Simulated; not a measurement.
# YCu: a listed cell, distorted in several ways, part 2 of 2

A set of self-consistent runs on YCu under moves of single atoms, random distortions, further strains and shifts, swapped elements, to map its energy surface near the listed cell.

DFT PBE, scalar-relativistic, plane waves, PAW. The steps go on from the part before.

## (6) Random moves and strain, cell strained

The change: strain xx, yy, zz, yz, xz, xy = -0.9, -3.5, -0.1, -0.9, -0.2, +0.4 %; atoms moved by 0.03 Å root mean square, at most 0.03 Å.

The input, input.yaml:

```yaml
crystal:
  lattice:
    - [3.4285139223, 0.0126221212, -0.0086107073]
    - [0.0126221212, 3.3373925817, -0.031019295]
    - [-0.0086107073, -0.031019295, 3.4537235835]
  atoms:
    - { symbol: "Y", position: [-0.0018044511, -0.0058124145, 0.0061825583] }
    - { symbol: Cu, position: [0.5018044511, 0.5058124145, 0.4938174417] }
basis:
  ecutwfc: 420
kpoints:
  mp_grid: { grid: [10, 12, 10] }
hamiltonian:
  xc: pbe
scf:
  occupations: { method: gaussian, width: 0.1 }
output:
  forces: true
  stress: true
  eigenvalues: true
```

Standard output:

```text
Warning: RAYON_NUM_THREADS=1 ignored (pool sized by the plan → 1); use --threads N
Engine: dft, aarch64-unknown-linux-gnu
Pseudopotentials: kind: paw
Pseudopotential: Y, paw, valence charge 11, recommended cutoff 420 eV (normal), Y.paw
Pseudopotential: Cu, paw, valence charge 19, recommended cutoff 420 eV (normal), Cu.paw
Functional definition: PBE
  parameter kappa = 0.804
  parameter beta = 0.06672455060314922
  exchange = pbe_x(kappa = kappa, mu = beta*pi^2/3)
  correlation = pbe_c(beta = beta)
Crystal: 2 atoms, lattice volume = 39.514 Å³
Basis set: ecut = 420 eV, 755 PW (Γ), exchange–correlation on 48×48×48 points (8 copies of the dense FFT grid, shifted against one another)
Bands: 19, of which v1, the nominal top of the filled ones, is band 15 counted from 1 (14 counted from 0)
Symmetry: 1 space group operations
Space group: P1 (ITA 1), of the structure as read, at distance tolerance 3.4e-5 Å
k-points: 604 of 1200 (time reversal used)
Non-local potential: Y, projectors of the file, l = 0: 3, l = 1: 2, l = 2: 2, l = 3: 1
Non-local potential: Cu, projectors of the file, l = 0: 3, l = 1: 2, l = 2: 3, l = 3: 1
PAW form: soft (Blöchl's): semilocal exchange-correlation on the pseudo side does not see the compensation charge
PAW one-centre angular grid: Y, 590 points (default); XC on 64 Gauss nodes
PAW one-centre angular grid: Cu, 590 points (default); XC on 64 Gauss nodes
Initial density: superposition of atomic densities (neutral atoms: chi_scale 0, normalization atom), corrected by the library's trained network
Initial wavefunctions: pseudopotential atomic-orbital guess
Functional: x = pbe(κ = 0.804, μ = 0.2195149727645171), c = pbe(β = 0.06672455060314922)
SCF iter   1: F=—  HF=-10474.296860 eV  |F-HF|=—  |Δ(HF+E_count)|=         —  Δρ=2.56e-3  dr2=1.58e-3  ethr=1.77e-3  ⟨swp⟩=5.6  Hψ=47725  notcnv=0
preconditioner: auto → Kerker (q_TF=auto, 2.606 Å⁻¹)  [metal: Δε(μ)=0.006 eV  Ē_g=11.225 eV  σ=0.100 eV  W_gap=0.03  n_scr=12 (ndim 8)  ℏωp=26.4 eV  f_vac=0.000  D(μ)=1.19/eV (n_scr^D=6)]
SCF iter   2: F=—  HF=-10474.297451 eV  |F-HF|=—  |Δ(HF+E_count)|=   5.91e-4  Δρ=7.02e-4  dr2=1.60e-4  ethr=5.28e-6  ⟨swp⟩=2.1  Hψ=23267  notcnv=0
SCF iter   3: F=—  HF=-10474.297424 eV  |F-HF|=—  |Δ(HF+E_count)|=   2.73e-5  Δρ=5.06e-4  dr2=8.35e-5  ethr=5.33e-7  ⟨swp⟩=2.5  Hψ=19579  notcnv=0
SCF iter   4: F=—  HF=-10474.297415 eV  |F-HF|=—  |Δ(HF+E_count)|=   8.99e-6  Δρ=1.30e-4  dr2=6.18e-6  ethr=2.78e-7  ⟨swp⟩=2.3  Hψ=14753  notcnv=0
SCF iter   5: F=—  HF=-10474.297416 eV  |F-HF|=—  |Δ(HF+E_count)|=   5.75e-7  Δρ=2.92e-5  dr2=2.95e-7  ethr=2.06e-8  ⟨swp⟩=2.2  Hψ=16305  notcnv=0
SCF iter   6: F=-10474.297416 eV  HF=-10474.297416 eV  |F-HF|=9.29e-9  |Δ(HF+E_count)|=   2.80e-7  Δρ=6.24e-6  dr2=1.46e-8  ethr=3.33e-10  ⟨swp⟩=5.0  Hψ=46006  notcnv=0
SCF 1 converged in 6 iterations: F = -10474.297416 eV  dr2 = 1.46e-8
SCF converged after 6 iterations
Free energy (F): -10474.297416 eV
Harris-Foulkes:  -10474.297416 eV  (|F-HF|=9.29e-9)
Internal energy: -10474.291481 eV  (E = F + TS)
E sigma→0 (E₀):  -10474.294449 eV
Entropy (-TS):   -0.005934 eV (-2.967 meV/atom)
Fermi energy:    13.096591 eV
--- Per-component energies (eV) ---
  E_band       = -514.638867
  E_kinetic    = 607.262552
  E_local      = -5597.351466  (includes V_loc(G=0)·N_el)
  E_nonlocal   = 436.010741
  E_hartree    = 2427.931624
  E_xc         = -264.053438
  E_vxc        = -316.151356  (∫ρ·V_xc dr)
  E_paw        = -4485.541993  (= ΣΔE_a)
  E_vpaw       = -500.274223  (= ΣTr[D̂ρ^β])
  E_aug_tail   = 0.000282  (compensation charges beyond the density's cutoff)
  E_ewald      = -3598.549784
  E_smearing   = -0.005934  (= −TS)
  E_closure    = 0.000000  (closes the sum)
  Σ components = -10474.297416   (vs F -10474.297416, Δ=0.00e0)
--- Forces (eV/Å), atoms counted from 1 ---
  atom   1  Y      0.03605670     0.12233356    -0.13481506
  atom   2  Cu    -0.03605920    -0.12234181     0.13482627
  max |Σ_I F_I| component: 1.12e-5 eV/Å
--- Stress (GPa, compression-positive) ---
        5.015966      -0.306717       0.186646
       -0.306717       6.862198       0.760587
        0.186646       0.760587       4.451579
  P = ⅓ Tr σ = 5.4432 GPa (54.432 kbar)
--- Band table (eV; the first three rows and the last of 604) ---
  k-point 0: bands = ["-99.7829", "-57.1507", "-57.1463", "-57.1315", "-29.4016", "-9.2241", "-9.2125", "-9.1690", "6.4777", "9.3398", "9.3756", "10.1225", "10.1771", "10.1996", "13.5634", "13.6660", "18.0086", "18.1511", "18.1998"]
  k-point 1: bands = ["-99.7829", "-57.1508", "-57.1462", "-57.1315", "-29.3980", "-9.2716", "-9.2088", "-9.1655", "6.6474", "9.3899", "9.4152", "10.1208", "10.1743", "10.2039", "13.5484", "13.6541", "17.2601", "17.5375", "18.1978"]
  k-point 2: bands = ["-99.7829", "-57.1510", "-57.1462", "-57.1315", "-29.3887", "-9.3943", "-9.1988", "-9.1560", "7.1334", "9.4999", "9.5391", "10.1162", "10.1651", "10.2188", "13.4125", "13.5400", "16.2877", "16.6331", "18.0313"]
  k-point 603: bands = ["-99.7827", "-57.1516", "-57.1472", "-57.1328", "-29.2742", "-9.6524", "-9.5586", "-9.5366", "9.9172", "9.9227", "9.9418", "10.4642", "10.5056", "11.2540", "11.3056", "11.4297", "14.8509", "19.5242", "19.7676"]
```

Wall time 33 s (1 thread of an Arm CPU, shared host); peak memory 0.69 GiB.

Sizes of the forces (eV/Å): Y1 0.19, Cu2 0.19.

## (7) A distortion that keeps the symmetry

Against the listed cell: strain xx, yy, zz, yz, xz, xy = -1.4, -1.4, -1.4, +0.0, +0.0, +0.0 %.

The input, input.yaml:

```yaml
crystal:
  lattice:
    - [3.4086989211, 0.0, 0.0]
    - [0.0, 3.4086989211, 0.0]
    - [0.0, 0.0, 3.4086989211]
  atoms:
    - { symbol: "Y", position: [0.0, 0.0, 0.0] }
    - { symbol: Cu, position: [0.5, 0.5, 0.5] }
basis:
  ecutwfc: 420
kpoints:
  mp_grid: { grid: [12, 12, 12] }
hamiltonian:
  xc: pbe
scf:
  occupations: { method: gaussian, width: 0.1 }
output:
  forces: true
  stress: true
  eigenvalues: true
  populations: true
```

Standard output:

```text
Warning: RAYON_NUM_THREADS=1 ignored (pool sized by the plan → 1); use --threads N
[... 9 set-up lines as earlier in the session ...]
Crystal: 2 atoms, lattice volume = 39.606 Å³
Basis set: ecut = 420 eV, 751 PW (Γ), exchange–correlation on 48×48×48 points (8 copies of the dense FFT grid, shifted against one another)
Bands: 19, of which v1, the nominal top of the filled ones, is band 15 counted from 1 (14 counted from 0)
[... 2 set-up lines as earlier in the session ...]
k-points: 84 of 1728
[... 8 set-up lines as earlier in the session ...]
SCF iter   1: F=—  HF=-10474.315238 eV  |F-HF|=—  |Δ(HF+E_count)|=         —  Δρ=3.28e-3  dr2=2.58e-3  ethr=1.77e-3  ⟨swp⟩=5.5  Hψ=6638  notcnv=0
preconditioner: auto → none  [metal: Δε(μ)=0.025 eV  Ē_g=11.214 eV  σ=0.100 eV  W_gap=0.14  n_scr=6 (ndim 8)  ℏωp=26.4 eV  f_vac=0.000  D(μ)=0.92/eV (n_scr^D=6)  sad-step TF]
SCF iter   2: F=—  HF=-10474.315646 eV  |F-HF|=—  |Δ(HF+E_count)|=   4.08e-4  Δρ=9.55e-4  dr2=2.56e-4  ethr=8.59e-6  ⟨swp⟩=2.0  Hψ=3038  notcnv=0
SCF iter   3: F=—  HF=-10474.315589 eV  |F-HF|=—  |Δ(HF+E_count)|=   5.66e-5  Δρ=3.70e-4  dr2=3.58e-5  ethr=8.52e-7  ⟨swp⟩=2.0  Hψ=2157  notcnv=0
SCF iter   4: F=—  HF=-10474.315583 eV  |F-HF|=—  |Δ(HF+E_count)|=   6.10e-6  Δρ=7.89e-5  dr2=1.30e-6  ethr=1.19e-7  ⟨swp⟩=2.0  Hψ=2135  notcnv=0
SCF iter   5: F=—  HF=-10474.315583 eV  |F-HF|=—  |Δ(HF+E_count)|=   5.20e-7  Δρ=2.20e-5  dr2=1.11e-7  ethr=4.34e-9  ⟨swp⟩=2.1  Hψ=2229  notcnv=0
SCF iter   6: F=-10474.315583 eV  HF=-10474.315583 eV  |F-HF|=7.69e-9  |Δ(HF+E_count)|=   2.62e-8  Δρ=5.11e-6  dr2=5.63e-9  ethr=3.33e-10  ⟨swp⟩=4.1  Hψ=5302  notcnv=0
SCF 1 converged in 6 iterations: F = -10474.315583 eV  dr2 = 5.63e-9
SCF converged after 6 iterations
Free energy (F): -10474.315583 eV
Harris-Foulkes:  -10474.315583 eV  (|F-HF|=7.69e-9)
Internal energy: -10474.310879 eV  (E = F + TS)
E sigma→0 (E₀):  -10474.313231 eV
Entropy (-TS):   -0.004704 eV (-2.352 meV/atom)
Fermi energy:    13.126782 eV
--- Per-component energies (eV) ---
  E_band       = -515.748947
  E_kinetic    = 607.092445
  E_local      = -5599.921761  (includes V_loc(G=0)·N_el)
  E_nonlocal   = 435.921435
  E_hartree    = 2428.704101
  E_xc         = -264.010355
  E_vxc        = -316.091570  (∫ρ·V_xc dr)
  E_paw        = -4485.486674  (= ΣΔE_a)
  E_vpaw       = -500.165006  (= ΣTr[D̂ρ^β])
  E_aug_tail   = 0.000282  (compensation charges beyond the density's cutoff)
  E_ewald      = -3596.610353
  E_smearing   = -0.004704  (= −TS)
  E_closure    = 0.000000  (closes the sum)
  Σ components = -10474.315583   (vs F -10474.315583, Δ=0.00e0)
--- Forces (eV/Å), atoms counted from 1 ---
  atom   1  Y      0.00000000     0.00000000    -0.00000000
  atom   2  Cu     0.00000000    -0.00000000    -0.00000000
  max |Σ_I F_I| component: 2.11e-28 eV/Å
--- Stress (GPa, compression-positive) ---
        5.053340      -0.000000       0.000000
        0.000000       5.053340       0.000000
        0.000000       0.000000       5.053340
  P = ⅓ Tr σ = 5.0533 GPa (50.533 kbar)
--- Band table (eV; the first three rows and the last of 84) ---
  k-point 0: bands = ["-99.8189", "-57.1784", "-57.1784", "-57.1784", "-29.4477", "-9.2498", "-9.2498", "-9.2498", "6.4489", "9.3289", "9.3289", "10.1329", "10.1329", "10.1329", "13.5877", "13.5877", "18.0717", "18.0717", "18.0717"]
  k-point 1: bands = ["-99.8189", "-57.1785", "-57.1784", "-57.1784", "-29.4448", "-9.2870", "-9.2467", "-9.2467", "6.5699", "9.3552", "9.3684", "10.1288", "10.1288", "10.1385", "13.5790", "13.6008", "17.4942", "17.4942", "18.0699"]
  k-point 2: bands = ["-99.8189", "-57.1787", "-57.1784", "-57.1784", "-29.4369", "-9.3874", "-9.2384", "-9.2384", "6.9210", "9.4288", "9.4735", "10.1181", "10.1181", "10.1539", "13.5513", "13.5540", "16.6534", "16.6534", "18.0649"]
  k-point 83: bands = ["-99.8187", "-57.1794", "-57.1794", "-57.1794", "-29.3234", "-9.6250", "-9.6250", "-9.6250", "9.8949", "9.8949", "9.8949", "10.4508", "10.4508", "11.2979", "11.2979", "11.2979", "14.8000", "19.6011", "19.6011"]
--- Löwdin populations: 2 sites ---
  site symbol       q [e]
     0      Y     11.1824
     1     Cu     18.6197
  spilling = 0.006597 (of n_electrons = 30.000000)
```

Wall time 3.6 s (1 thread of an Arm CPU, shared host); peak memory 0.33 GiB.

By site:

| atom | Löwdin electrons |
| --- | --- |
| Y1 | 11.18 |
| Cu2 | 18.62 |

The Löwdin counts miss 0.20 of the 30 electrons, which the atomic orbitals do not span, so they are no charges.

## (8) A change within a subgroup

What differs from the listed cell: strain xx, yy, zz, yz, xz, xy = +0.4, +0.4, +0.4, +2.0, +2.0, -2.0 %.

Edit input.yaml of step 7 so:

```diff
@@ -2,5 +2,5 @@
   lattice:
-    - [3.4086989211, 0.0, 0.0]
-    - [0.0, 3.4086989211, 0.0]
-    - [0.0, 0.0, 3.4086989211]
+    - [3.4714637154, -0.0691623078, 0.0691623078]
+    - [-0.0691623078, 3.4714637154, 0.0691623078]
+    - [0.0691623078, 0.0691623078, 3.4714637154]
   atoms:
@@ -20,2 +20 @@
   eigenvalues: true
-  populations: true
```

Standard output:

```text
Warning: RAYON_NUM_THREADS=1 ignored (pool sized by the plan → 1); use --threads N
[... 9 set-up lines as earlier in the session ...]
Crystal: 2 atoms, lattice volume = 41.784 Å³
Basis set: ecut = 420 eV, 811 PW (Γ), exchange–correlation on 48×48×48 points (8 copies of the dense FFT grid, shifted against one another)
Bands: 19, of which v1, the nominal top of the filled ones, is band 15 counted from 1 (14 counted from 0)
Symmetry: 12 space group operations
Space group: R-3m (ITA 166), of the structure as read, at distance tolerance 3.5e-5 Å
k-points: 189 of 1728
[... 8 set-up lines as earlier in the session ...]
SCF iter   1: F=—  HF=-10474.326548 eV  |F-HF|=—  |Δ(HF+E_count)|=         —  Δρ=2.43e-3  dr2=1.46e-3  ethr=1.77e-3  ⟨swp⟩=5.6  Hψ=14992  notcnv=0
preconditioner: auto → Kerker (q_TF=auto, 2.582 Å⁻¹)  [metal: Δε(μ)=0.012 eV  Ē_g=11.074 eV  σ=0.100 eV  W_gap=0.07  n_scr=12 (ndim 8)  ℏωp=25.7 eV  f_vac=0.000  D(μ)=1.22/eV (n_scr^D=6)]
SCF iter   2: F=—  HF=-10474.327161 eV  |F-HF|=—  |Δ(HF+E_count)|=   6.13e-4  Δρ=7.44e-4  dr2=2.32e-4  ethr=4.88e-6  ⟨swp⟩=2.1  Hψ=7356  notcnv=0
SCF iter   3: F=—  HF=-10474.327124 eV  |F-HF|=—  |Δ(HF+E_count)|=   3.67e-5  Δρ=5.30e-4  dr2=1.05e-4  ethr=7.73e-7  ⟨swp⟩=2.1  Hψ=5225  notcnv=0
SCF iter   4: F=—  HF=-10474.327103 eV  |F-HF|=—  |Δ(HF+E_count)|=   2.11e-5  Δρ=1.55e-4  dr2=9.64e-6  ethr=3.50e-7  ⟨swp⟩=2.1  Hψ=5028  notcnv=0
SCF iter   5: F=—  HF=-10474.327095 eV  |F-HF|=—  |Δ(HF+E_count)|=   8.64e-6  Δρ=2.48e-5  dr2=4.00e-7  ethr=3.21e-8  ⟨swp⟩=2.0  Hψ=4655  notcnv=0
SCF iter   6: F=-10474.327095 eV  HF=-10474.327095 eV  |F-HF|=7.54e-9  |Δ(HF+E_count)|=   2.26e-7  Δρ=4.16e-6  dr2=2.92e-9  ethr=3.33e-10  ⟨swp⟩=5.5  Hψ=15092  notcnv=0
SCF 1 converged in 6 iterations: F = -10474.327095 eV  dr2 = 2.92e-9
SCF converged after 6 iterations
Free energy (F): -10474.327095 eV
Harris-Foulkes:  -10474.327095 eV  (|F-HF|=7.54e-9)
Internal energy: -10474.320903 eV  (E = F + TS)
E sigma→0 (E₀):  -10474.323999 eV
Entropy (-TS):   -0.006192 eV (-3.096 meV/atom)
Fermi energy:    12.319122 eV
--- Per-component energies (eV) ---
  E_band       = -538.677170
  E_kinetic    = 605.270815
  E_local      = -5706.726503  (includes V_loc(G=0)·N_el)
  E_nonlocal   = 436.556041
  E_hartree    = 2471.254935
  E_xc         = -263.115652
  E_vxc        = -314.876545  (∫ρ·V_xc dr)
  E_paw        = -4486.129016  (= ΣΔE_a)
  E_vpaw       = -501.411372  (= ΣTr[D̂ρ^β])
  E_aug_tail   = 0.000280  (compensation charges beyond the density's cutoff)
  E_ewald      = -3531.431804
  E_smearing   = -0.006192  (= −TS)
  E_closure    = 0.000000  (closes the sum)
  Σ components = -10474.327095   (vs F -10474.327095, Δ=0.00e0)
--- Forces (eV/Å), atoms counted from 1 ---
  atom   1  Y      0.00000000    -0.00000000    -0.00000000
  atom   2  Cu     0.00000000     0.00000000     0.00000000
  max |Σ_I F_I| component: 1.71e-29 eV/Å
--- Stress (GPa, compression-positive) ---
        0.907621       1.699288      -1.699288
        1.699288       0.907621      -1.699288
       -1.699288      -1.699288       0.907621
  P = ⅓ Tr σ = 0.9076 GPa (9.076 kbar)
--- Band table (eV; the first three rows and the last of 189) ---
  k-point 0: bands = ["-100.5169", "-57.9174", "-57.8583", "-57.8583", "-30.3941", "-10.2312", "-10.2050", "-10.2050", "5.8203", "8.7097", "8.7097", "9.3274", "9.4805", "9.4805", "12.7958", "12.7958", "16.9361", "16.9889", "16.9889"]
  k-point 1: bands = ["-100.5169", "-57.9174", "-57.8584", "-57.8583", "-30.3918", "-10.2493", "-10.2152", "-10.2026", "5.9347", "8.7338", "8.7442", "9.3307", "9.4745", "9.4816", "12.7878", "12.8014", "16.4062", "16.5042", "16.9716"]
  k-point 2: bands = ["-100.5169", "-57.9175", "-57.8585", "-57.8583", "-30.3856", "-10.3282", "-10.2124", "-10.1958", "6.2680", "8.8013", "8.8357", "9.3391", "9.4586", "9.4857", "12.7299", "12.7641", "15.6056", "15.7700", "16.9645"]
  k-point 188: bands = ["-100.5168", "-57.9181", "-57.8591", "-57.8591", "-30.2962", "-10.5365", "-10.5365", "-10.5120", "9.1934", "9.1934", "9.2019", "9.7270", "9.7270", "10.5676", "10.5676", "10.8244", "13.8279", "18.3977", "18.3977"]
```

It took 6.3 s on 1 thread of an Arm CPU, shared host; peak memory 0.4 GiB.

## (9) A single atom displaced

The change: atom 2 (Cu) moved by 0.23 Å.

The input, input.yaml:

```yaml
crystal:
  lattice:
    - [3.45811539, 0.0, 0.0]
    - [0.0, 3.45811539, 0.0]
    - [0.0, 0.0, 3.45811539]
  atoms:
    - { symbol: "Y", position: [0.0, 0.0, 0.0] }
    - { symbol: Cu, position: [0.5, 0.5650643413, 0.5] }
basis:
  ecutwfc: 420
kpoints:
  mp_grid: { grid: [10, 10, 10] }
hamiltonian:
  xc: pbe
scf:
  occupations: { method: gaussian, width: 0.1 }
output:
  forces: true
  stress: true
  eigenvalues: true
```

Standard output:

```text
Warning: RAYON_NUM_THREADS=1 ignored (pool sized by the plan → 1); use --threads N
[... 9 set-up lines as earlier in the session ...]
Crystal: 2 atoms, lattice volume = 41.354 Å³
Basis set: ecut = 420 eV, 799 PW (Γ), exchange–correlation on 48×48×48 points (8 copies of the dense FFT grid, shifted against one another)
Bands: 19, of which v1, the nominal top of the filled ones, is band 15 counted from 1 (14 counted from 0)
Symmetry: 8 space group operations
Space group: P4mm (ITA 99), of the structure as read, at distance tolerance 3.5e-5 Å
k-points: 126 of 1000 (time reversal used)
[... 8 set-up lines as earlier in the session ...]
SCF iter   1: F=—  HF=-10474.275135 eV  |F-HF|=—  |Δ(HF+E_count)|=         —  Δρ=2.58e-3  dr2=1.61e-3  ethr=1.77e-3  ⟨swp⟩=5.5  Hψ=9952  notcnv=0
preconditioner: auto → Kerker (q_TF=auto, 2.586 Å⁻¹)  [metal: Δε(μ)=0.059 eV  Ē_g=11.118 eV  σ=0.100 eV  W_gap=0.32  n_scr=18 (ndim 8)  ℏωp=25.8 eV  f_vac=0.000  D(μ)=0.78/eV (n_scr^D=6)]
SCF iter   2: F=—  HF=-10474.275795 eV  |F-HF|=—  |Δ(HF+E_count)|=   6.60e-4  Δρ=7.87e-4  dr2=1.91e-4  ethr=5.37e-6  ⟨swp⟩=2.1  Hψ=4827  notcnv=0
SCF iter   3: F=—  HF=-10474.275785 eV  |F-HF|=—  |Δ(HF+E_count)|=   1.00e-5  Δρ=5.54e-4  dr2=9.58e-5  ethr=6.36e-7  ⟨swp⟩=2.4  Hψ=4110  notcnv=0
SCF iter   4: F=—  HF=-10474.275777 eV  |F-HF|=—  |Δ(HF+E_count)|=   8.19e-6  Δρ=1.45e-4  dr2=6.78e-6  ethr=3.19e-7  ⟨swp⟩=2.2  Hψ=3250  notcnv=0
SCF iter   5: F=—  HF=-10474.275779 eV  |F-HF|=—  |Δ(HF+E_count)|=   1.55e-6  Δρ=2.82e-5  dr2=3.22e-7  ethr=2.26e-8  ⟨swp⟩=2.2  Hψ=3414  notcnv=0
SCF iter   6: F=-10474.275779 eV  HF=-10474.275779 eV  |F-HF|=3.24e-9  |Δ(HF+E_count)|=   2.73e-7  Δρ=6.31e-6  dr2=1.14e-8  ethr=3.33e-10  ⟨swp⟩=5.1  Hψ=10060  notcnv=0
SCF 1 converged in 6 iterations: F = -10474.275779 eV  dr2 = 1.14e-8
SCF converged after 6 iterations
Free energy (F): -10474.275779 eV
Harris-Foulkes:  -10474.275779 eV  (|F-HF|=3.24e-9)
Internal energy: -10474.271888 eV  (E = F + TS)
E sigma→0 (E₀):  -10474.273833 eV
Entropy (-TS):   -0.003891 eV (-1.945 meV/atom)
Fermi energy:    12.404725 eV
--- Per-component energies (eV) ---
  E_band       = -534.815224
  E_kinetic    = 605.964122
  E_local      = -5698.533407  (includes V_loc(G=0)·N_el)
  E_nonlocal   = 436.403172
  E_hartree    = 2468.830542
  E_xc         = -263.390860
  E_vxc        = -315.250475  (∫ρ·V_xc dr)
  E_paw        = -4485.950565  (= ΣΔE_a)
  E_vpaw       = -501.064105  (= ΣTr[D̂ρ^β])
  E_aug_tail   = 0.000308  (compensation charges beyond the density's cutoff)
  E_ewald      = -3537.595200
  E_smearing   = -0.003891  (= −TS)
  E_closure    = -0.000000  (closes the sum)
  Σ components = -10474.275779   (vs F -10474.275779, Δ=0.00e0)
--- Forces (eV/Å), atoms counted from 1 ---
  atom   1  Y     -0.00000000     0.65018113     0.00000000
  atom   2  Cu     0.00000000    -0.65021840     0.00000000
  max |Σ_I F_I| component: 3.73e-5 eV/Å
--- Stress (GPa, compression-positive) ---
        2.736021      -0.000000       0.000000
       -0.000000       2.221112       0.000000
        0.000000       0.000000       2.736021
  P = ⅓ Tr σ = 2.5644 GPa (25.644 kbar)
--- Band table (eV; the first three rows and the last of 126) ---
  k-point 0: bands = ["-100.4187", "-57.7852", "-57.7852", "-57.7691", "-30.1890", "-10.0118", "-10.0087", "-10.0087", "5.9447", "8.7582", "8.8427", "9.5005", "9.5471", "9.5471", "12.7763", "12.9610", "17.1329", "17.1329", "17.2243"]
  k-point 1: bands = ["-100.4187", "-57.7853", "-57.7852", "-57.7691", "-30.1856", "-10.0546", "-10.0079", "-10.0049", "6.1111", "8.8054", "8.8761", "9.4940", "9.5399", "9.5533", "12.7837", "12.9619", "16.5050", "16.5637", "17.1752"]
  k-point 2: bands = ["-100.4187", "-57.7855", "-57.7852", "-57.7690", "-30.1766", "-10.1727", "-9.9979", "-9.9951", "6.5885", "8.9134", "8.9770", "9.4804", "9.5202", "9.5669", "12.7358", "12.8577", "15.5787", "15.7052", "17.1926"]
  k-point 125: bands = ["-100.4187", "-57.7860", "-57.7860", "-57.7699", "-30.0852", "-10.3387", "-10.3383", "-10.3383", "9.2914", "9.3006", "9.3006", "9.8165", "9.8344", "10.7112", "10.8019", "10.8019", "14.0687", "18.6498", "18.6607"]
```

Run time: 7.4 s. Hardware: 1 thread of an Arm CPU, shared host; peak memory 0.38 GiB.

Sizes of the forces (eV/Å): Y1 0.65, Cu2 0.65.

## (10) Summary of results

This closing draws on all 2 parts.

```
step                                         case  energy (meV/atom)  pressure (GPa)  largest force (eV/Å)  gap on the mesh (eV)
   3  one element swapped, cell strained: Cu → Zn                n/a            22.6                  0.00                  0.00
   4         a distortion that keeps the symmetry               +0.0             2.7                  0.00                  0.00
   5                   a change within a subgroup             +72.9*            -3.2                  0.71                  0.00
   6       random moves and strain, cell strained             +22.6*             5.4                  0.19                  0.00
   7         a distortion that keeps the symmetry              +13.2             5.1                  0.00                  0.00
   8                   a change within a subgroup               +7.8             0.9                  0.00                  0.00
   9                      a single atom displaced             +32.9*             2.6                  0.65                  0.00
```

Energies are counted from step 4, with the smearing taken to zero; a star marks another k mesh, which can shift energies by itself, so starred rows don't rank against the others. Other atoms or functionals have another zero of energy (n/a). A gap of 0.00 means none on the mesh at this level.

**Reading.** Among the distorted cells of the listed formula and level the largest force, 0.71 eV/Å, comes in step 5, shared by 2 atoms. The pressure is 5.4 GPa in the smallest cell and -3.2 GPa in the largest; between them shape and moved atoms count too. The distorted cells of the listed formula and level show no gap on the mesh.
